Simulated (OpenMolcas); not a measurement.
# CH4AlNO (SMILES C1[NH][AlH][O]1): a chain of runs, part 3 of 3

OpenMolcas 26.06.

### 6 The energy along one coordinate at MC-PDFT[tPBE](2,2)/ANO-RCC-VDZP (DKH2, RICD fitting) (run 5)

Input file step5.inp:

```
>>> EXPORT MOLCAS_PRINT=2
>>> COPY $CurrDir/step2.RasOrb $Project.RasOrb
>>> ForEach K in (1, 2, 3, 4, 5, 6, 7, 8, 9)
&GATEWAY
COORD = $CurrDir/point$K.xyz
BASIS = ANO-RCC-VDZP
GROUP = NoSym
RICD
&SEWARD
&RASSCF
FILEORB = $Project.RasOrb
SPIN = 1
NACTEL = 2 0 0
INACTIVE = 18
RAS2 = 2
ORBLISTING = Nothing
&MCPDFT
KSDFT = T:PBE
>>> EndDo
```

Run with:

```
export MOLCAS_MEM=1860
pymolcas step5.inp > step5.log
```

Output:

```text
--- Start Module: gateway ---

                                              &GATEWAY

                       available to each process: 1.9 GB of memory, 1 thread

++    Symmetry information:
      ---------------------

                    Character Table for C1

                             E
                    a        1  x, y, xy, Rz, z, xz, Ry, yz, Rx, I
--

++    Basis set information:
      ----------------------

      Basis set label: C.ANO-RCC...3S2P1D.

      Electronic valence basis set:
      ------------------
      Associated Effective Charge   6.000000 au
      Associated Actual Charge      6.000000 au
      Nuclear Model: Point charge

      Shell  nPrim  nBasis  Cartesian Spherical Contaminant
         s      14       3        X
         p       9       2        X
         d       4       1                 X

      Basis set label: N.ANO-RCC...3S2P1D.

      Electronic valence basis set:
      ------------------
      Associated Effective Charge   7.000000 au
      Associated Actual Charge      7.000000 au
      Nuclear Model: Point charge

      Shell  nPrim  nBasis  Cartesian Spherical Contaminant
         s      14       3        X
         p       9       2        X
         d       4       1                 X

      Basis set label: AL.ANO-RCC...4S3P1D.

      Electronic valence basis set:
      ------------------
      Associated Effective Charge  13.000000 au
      Associated Actual Charge     13.000000 au
      Nuclear Model: Point charge

      Shell  nPrim  nBasis  Cartesian Spherical Contaminant
         s      17       4        X
         p      12       3        X
         d       5       1                 X

      Basis set label: O.ANO-RCC...3S2P1D.

      Electronic valence basis set:
      ------------------
      Associated Effective Charge   8.000000 au
      Associated Actual Charge      8.000000 au
      Nuclear Model: Point charge

      Shell  nPrim  nBasis  Cartesian Spherical Contaminant
         s      14       3        X
         p       9       2        X
         d       4       1                 X

      Basis set label: H.ANO-RCC...2S1P.

      Electronic valence basis set:
      ------------------
      Associated Effective Charge   1.000000 au
      Associated Actual Charge      1.000000 au
      Nuclear Model: Point charge

      Shell  nPrim  nBasis  Cartesian Spherical Contaminant
         s       8       2        X
         p       4       1        X
--

++    Molecular structure info:
      -------------------------

                    ************************************************
                    **** Cartesian Coordinates / bohr, angstrom ****
                    ************************************************

     Center  Label                x              y              z                     x              y              z
        1      C1              -0.455479       1.153315      -0.761868             -0.241029       0.610308      -0.403163
        2      N2               1.114695       0.191633       1.306816              0.589871       0.101408       0.691537
        3      AL3              0.092731      -2.855739       0.464754              0.049071      -1.511192       0.245937
[... 4 lines of this table left out ...]
        8      H8               0.313695      -5.439766       1.092262              0.166000      -2.878600       0.578000

                    ***************************************
                    *    InterNuclear Distances / bohr    *
                    ***************************************

               1 C1            2 N2            3 AL3           4 O4            5 H5            6 H6
    1 C1       0.000000
    2 N2       2.769427        0.000000
    3 AL3      4.228197        3.322643        0.000000
    4 O4       2.689703        4.256730        3.273920        0.000000
    5 H5       2.076369        4.052182        5.688731        3.917023        0.000000
    6 H6       2.076270        4.052136        5.688616        3.916697        3.381699        0.000000
    7 H7       4.066397        1.894294        5.077720        6.057357        4.884983        4.885689
    8 H8       6.891889        5.692125        2.668293        5.518010        8.267740        8.267579

               7 H7            8 H8
    7 H7       0.000000
    8 H8       7.179613        0.000000

                    *******************************************
                    *    InterNuclear Distances / angstrom    *
                    *******************************************

               1 C1            2 N2            3 AL3           4 O4            5 H5            6 H6
    1 C1       0.000000
    2 N2       1.465518        0.000000
    3 AL3      2.237465        1.758267        0.000000
    4 O4       1.423329        2.252564        1.732484        0.000000
    5 H5       1.098767        2.144322        3.010347        2.072799        0.000000
    6 H6       1.098715        2.144298        3.010286        2.072627        1.789518        0.000000
    7 H7       2.151844        1.002417        2.687014        3.205415        2.585022        2.585395
    8 H8       3.647031        3.012143        1.412000        2.920005        4.375099        4.375014

               7 H7            8 H8
    7 H7       0.000000
    8 H8       3.799288        0.000000

[... 164 lines left out ...]
      Convergence after 11 iterations
[... 12 lines left out ...]
      conf/sym  11     Coeff  Weight
[... 14 lines left out ...]
      RASSCF energy for state  1                   -412.05510111
[... 42 lines left out ...]
      Dipole Moment (debye):
[... 110 lines left out ...]
      Wave function energy weight                0.00
[... 291 lines left out ...]
      Nuclear repulsion energy =  159.55674182
[... 89 lines left out ...]
      printout of CI-coefficients larger than  0.05 for root  1
[... 9 lines left out ...]
      *                                                    Final results                                                     *
[... 19 lines left out ...]
::    RASSCF root number  1 Total energy:   -412.06432950
[... 84 lines left out ...]
      Spin density orbitals for root   1 are written to the SPDORB.1 file
[... 117 lines left out ...]
      Total MCPDFT energy for state   1                                  -413.18795075
[... 308 lines left out ...]
      Convergence after  9 iterations
[... 12 lines left out ...]
      conf/sym  11     Coeff  Weight
[... 14 lines left out ...]
      RASSCF energy for state  1                   -412.06020240
[... 42 lines left out ...]
      Dipole Moment (debye):
[... 110 lines left out ...]
      Wave function energy weight                0.00
[... 291 lines left out ...]
      Nuclear repulsion energy =  158.30291921
[... 89 lines left out ...]
      printout of CI-coefficients larger than  0.05 for root  1
[... 9 lines left out ...]
      *                                                    Final results                                                     *
[... 19 lines left out ...]
::    RASSCF root number  1 Total energy:   -412.04229972
[... 84 lines left out ...]
      Spin density orbitals for root   1 are written to the SPDORB.1 file
[... 117 lines left out ...]
      Total MCPDFT energy for state   1                                  -413.16465419
[... 308 lines left out ...]
      Convergence after  9 iterations
[... 12 lines left out ...]
      conf/sym  11     Coeff  Weight
[... 14 lines left out ...]
      RASSCF energy for state  1                   -412.01249648
[... 42 lines left out ...]
      Dipole Moment (debye):
[... 110 lines left out ...]
      Wave function energy weight                0.00
[... 291 lines left out ...]
      Nuclear repulsion energy =  156.85176957
[... 89 lines left out ...]
      printout of CI-coefficients larger than  0.05 for root  1
[... 9 lines left out ...]
      *                                                    Final results                                                     *
[... 19 lines left out ...]
::    RASSCF root number  1 Total energy:   -411.98040943
[... 84 lines left out ...]
      Spin density orbitals for root   1 are written to the SPDORB.1 file
[... 117 lines left out ...]
      Total MCPDFT energy for state   1                                  -413.09782828
[... 308 lines left out ...]
      Convergence after  9 iterations
[... 12 lines left out ...]
      conf/sym  11     Coeff  Weight
[... 14 lines left out ...]
      RASSCF energy for state  1                   -411.95662491
[... 42 lines left out ...]
      Dipole Moment (debye):
[... 110 lines left out ...]
      Wave function energy weight                0.00
[... 291 lines left out ...]
      Nuclear repulsion energy =  155.54119608
[... 89 lines left out ...]
      printout of CI-coefficients larger than  0.05 for root  1
[... 9 lines left out ...]
      *                                                    Final results                                                     *
[... 19 lines left out ...]
::    RASSCF root number  1 Total energy:   -411.94433384
[... 84 lines left out ...]
      Spin density orbitals for root   1 are written to the SPDORB.1 file
[... 117 lines left out ...]
      Total MCPDFT energy for state   1                                  -413.05472250
[... 308 lines left out ...]
      Convergence after  8 iterations
[... 12 lines left out ...]
      conf/sym  11     Coeff  Weight
[... 14 lines left out ...]
      RASSCF energy for state  1                   -411.94088727
[... 42 lines left out ...]
      Dipole Moment (debye):
[... 20 lines left out ...]
      LoProp Charges per center

                   C1       N2       AL3      O4       H5       H6       H7       H8
      Nuclear      6.0000   7.0000  13.0000   8.0000   1.0000   1.0000   1.0000   1.0000
      Electronic  -5.8224  -7.6726 -12.1611  -8.7231  -0.9238  -0.9238  -0.7736  -0.9995

      Total        0.1776  -0.6726   0.8389  -0.7231   0.0762   0.0762   0.2264   0.0005
--

      Natural Bond Order analysis for root number:  1

++    Natural Bond Order analysis
      ---------------------------
      Based on LoProp computed density
      -------------------------------------------------------------------------------------
      Atom A       Atom B       Bond Order
      -------------------------------------------------------------------------------------
      NBO located      0.997 non-bonded electrons on atom C1
      NBO located      0.998 non-bonded electrons on atom N2
      NBO located      1.001 non-bonded electrons on atom AL3
      NBO located      1.000 non-bonded electrons on atom AL3
      NBO located      0.998 non-bonded electrons on atom AL3
      NBO located      0.999 non-bonded electrons on atom AL3
      NBO located      0.998 non-bonded electrons on atom AL3
      NBO located      0.931 non-bonded electrons on atom O4
      NBO located      0.999 non-bonded electrons on atom O4
      NBO located      1.001 non-bonded electrons on atom O4
      The remaining   10.977 electrons are to be considered as diffuse
--

--

      Average orbitals are written to the RASORB file
      Natural orbitals for root   1 are written to the RASORB.1 file
      Spin density orbitals for root   1 are written to the SPDORB.1 file

--- Stop Module: rasscf /rc=_RC_ALL_IS_WELL_ ---
--- Module rasscf spent 3 seconds ---

--- Start Module: mcpdft ---

                                              &MCPDFT

                       available to each process: 1.9 GB of memory, 1 thread

 ###############################################################################
 ###    WARNING: Deprecation warning: KSDF should be replaced                ###
 ###    with FUNC keyword                                                    ###
 ###############################################################################

++    Wave function specifications:
      -----------------------------

      Number of closed shell electrons          36
      Number of electrons in active shells       2
      Max number of holes in RAS1 space          0
      Max nr of electrons in RAS3 space          0
      Number of inactive orbitals               18
      Number of active orbitals                  2
      Number of secondary orbitals              60
      Spin quantum number                      0.0
      State symmetry                             1
      Number of CSFs                             3
      Number of RASSCF root(s) available         1
--

++    Orbital specifications:
      -----------------------

      Symmetry species                           1
                                                 a
      Frozen orbitals                            0
      Inactive orbitals                         18
      Active orbitals                            2
      RAS1 orbitals                              0
      RAS2 orbitals                              2
      RAS3 orbitals                              0
      Secondary orbitals                        60
      Deleted orbitals                           0
      Number of basis functions                 80
--

++    MCPDFT specifications:
      ----------------------

      Cholesky decomposition                     On
      Type of calculation                        MC-PDFT
      On-Top Functional                          T:PBE
      Exchange scaling factor                    1.00
      Correlation scaling factor                 1.00
      Wave function energy weight                0.00
--

      Numerical integration parameters
      --------------------------------
      Radial quadrature type:                         MHL
      Size of radial grid:                            75
      Lebedev angular grid:                           29
      Angular grid pruned with the crowding factor:  3.00E+00
                                 and fading factor:  6.00E+00
      Screening threshold for integral computation:   1.00E-11
      Radial quadrature accuracy:                     1.00E-25
      Maximum batch size:                             128
      AO values are stored on disk

++    DFT functional specifications:
      ------------------------------
      Using Libxc version: 6.2.2
      Please cite the following reference:
      S. Lehtola, C. Steigemann, M. J.T. Oliveira, and M. A.L. Marques.,  SoftwareX 7, 1–5 (2018) doi:10.1016/j.softx.2017.11.002

      * Perdew, Burke & Ernzerhof
        - J. P. Perdew, K. Burke, and M. Ernzerhof.,  Phys. Rev. Lett. 77, 3865 (1996) doi:10.1103/PhysRevLett.77.3865
        - J. P. Perdew, K. Burke, and M. Ernzerhof.,  Phys. Rev. Lett. 78, 1396 (1997) doi:10.1103/PhysRevLett.78.1396
      * Perdew, Burke & Ernzerhof
        - J. P. Perdew, K. Burke, and M. Ernzerhof.,  Phys. Rev. Lett. 77, 3865 (1996) doi:10.1103/PhysRevLett.77.3865
        - J. P. Perdew, K. Burke, and M. Ernzerhof.,  Phys. Rev. Lett. 78, 1396 (1997) doi:10.1103/PhysRevLett.78.1396
--
   File JOBOLD not found -- use JOBIPH.
      The MO-coefficients are taken from the file:
      JOBIPH
 Reference MC-SCF energies taken from JOBIPH

++    MC-PDFT RESULTS, STATE 0001
      ---------------------------

      MCSCF reference energy                                             -411.94088727

      Integrated total density:                                                 38.000
      Integrated alpha density before functional transformation:                19.000
      Integrated  beta density before functional transformation:                19.000
      Integrated alpha density  after functional transformation:                19.980
      Integrated  beta density  after functional transformation:                18.020
      Integrated alpha tau     before functional transformation:                 0.000
      Integrated  beta tau     before functional transformation:                 0.000
      Integrated alpha tau      after functional transformation:                 0.000
      Integrated  beta tau      after functional transformation:                 0.000
      NOTE:
      Densities after transformation are intermediate quantities
      and should not be interpreted as real spin densities

      Exchange energy scaling factor                                          1.000000
      Correlation energy scaling factor                                       1.000000

      Integrated alpha exchange energy                                      -20.117766
      Integrated beta  exchange energy                                      -19.508520
      Integrated  correlation   energy                                       -1.277121

      Nuclear Repulsion energy                                            154.84436532
      CASSCF contribution energy                                         -372.14817874
      On-top energy                                                       -40.90340786

      Total MCPDFT energy for state   1                                  -413.05158660
--

::    MCPDFT root number  1 Total energy:   -413.05158660

--- Stop Module: mcpdft /rc=_RC_ALL_IS_WELL_ ---
--- Module mcpdft spent 2 seconds ---

>>> END FOREACH

.##################.
.# Happy landing! #.
.##################.

    Timing: Wall=99.89 User=88.26 System=10.70
```

Wall time 1.7 min (1 thread of AMD EPYC 7R43 (Zen 3), shared host); peak memory 0.081 GiB.

The scan, from its lowest point:

```csv
H8–Al3 (Å),energy (kJ/mol)
1.412,22.4
1.569,0.0
1.726,12.2
1.961,61.2
2.275,143.7
2.667,236.6
3.137,310.6
3.765,349.8
4.706,358.0
```

### 7 What came out

What follows sums up all 3 parts.

```
                                                         quantity          value
                               run 1, HF/ANO-RCC-MB: total energy  -411.75990 Eh
                              run 1, HF/ANO-RCC-MB: dipole moment         2.40 D
                                run 1, HF/ANO-RCC-MB: HOMO energy      -10.67 eV
                                run 1, HF/ANO-RCC-MB: LUMO energy        2.57 eV
                              run 1, HF/ANO-RCC-MB: HOMO–LUMO gap       13.25 eV
                    run 2, CASSCF(2,2)/ANO-RCC-VDZP: total energy  -412.06433 Eh
  run 2, CASSCF(2,2)/ANO-RCC-VDZP: dipole moment (CASSCF density)         2.39 D
       run 3, CASPT2(2,2)/ANO-RCC-VDZP: lowest energy of the scan  -412.62382 Eh
    run 4, SC-NEVPT2(2,2)/ANO-RCC-VDZP: lowest energy of the scan  -412.61850 Eh
run 5, MC-PDFT[tPBE](2,2)/ANO-RCC-VDZP: lowest energy of the scan  -413.18795 Eh
```
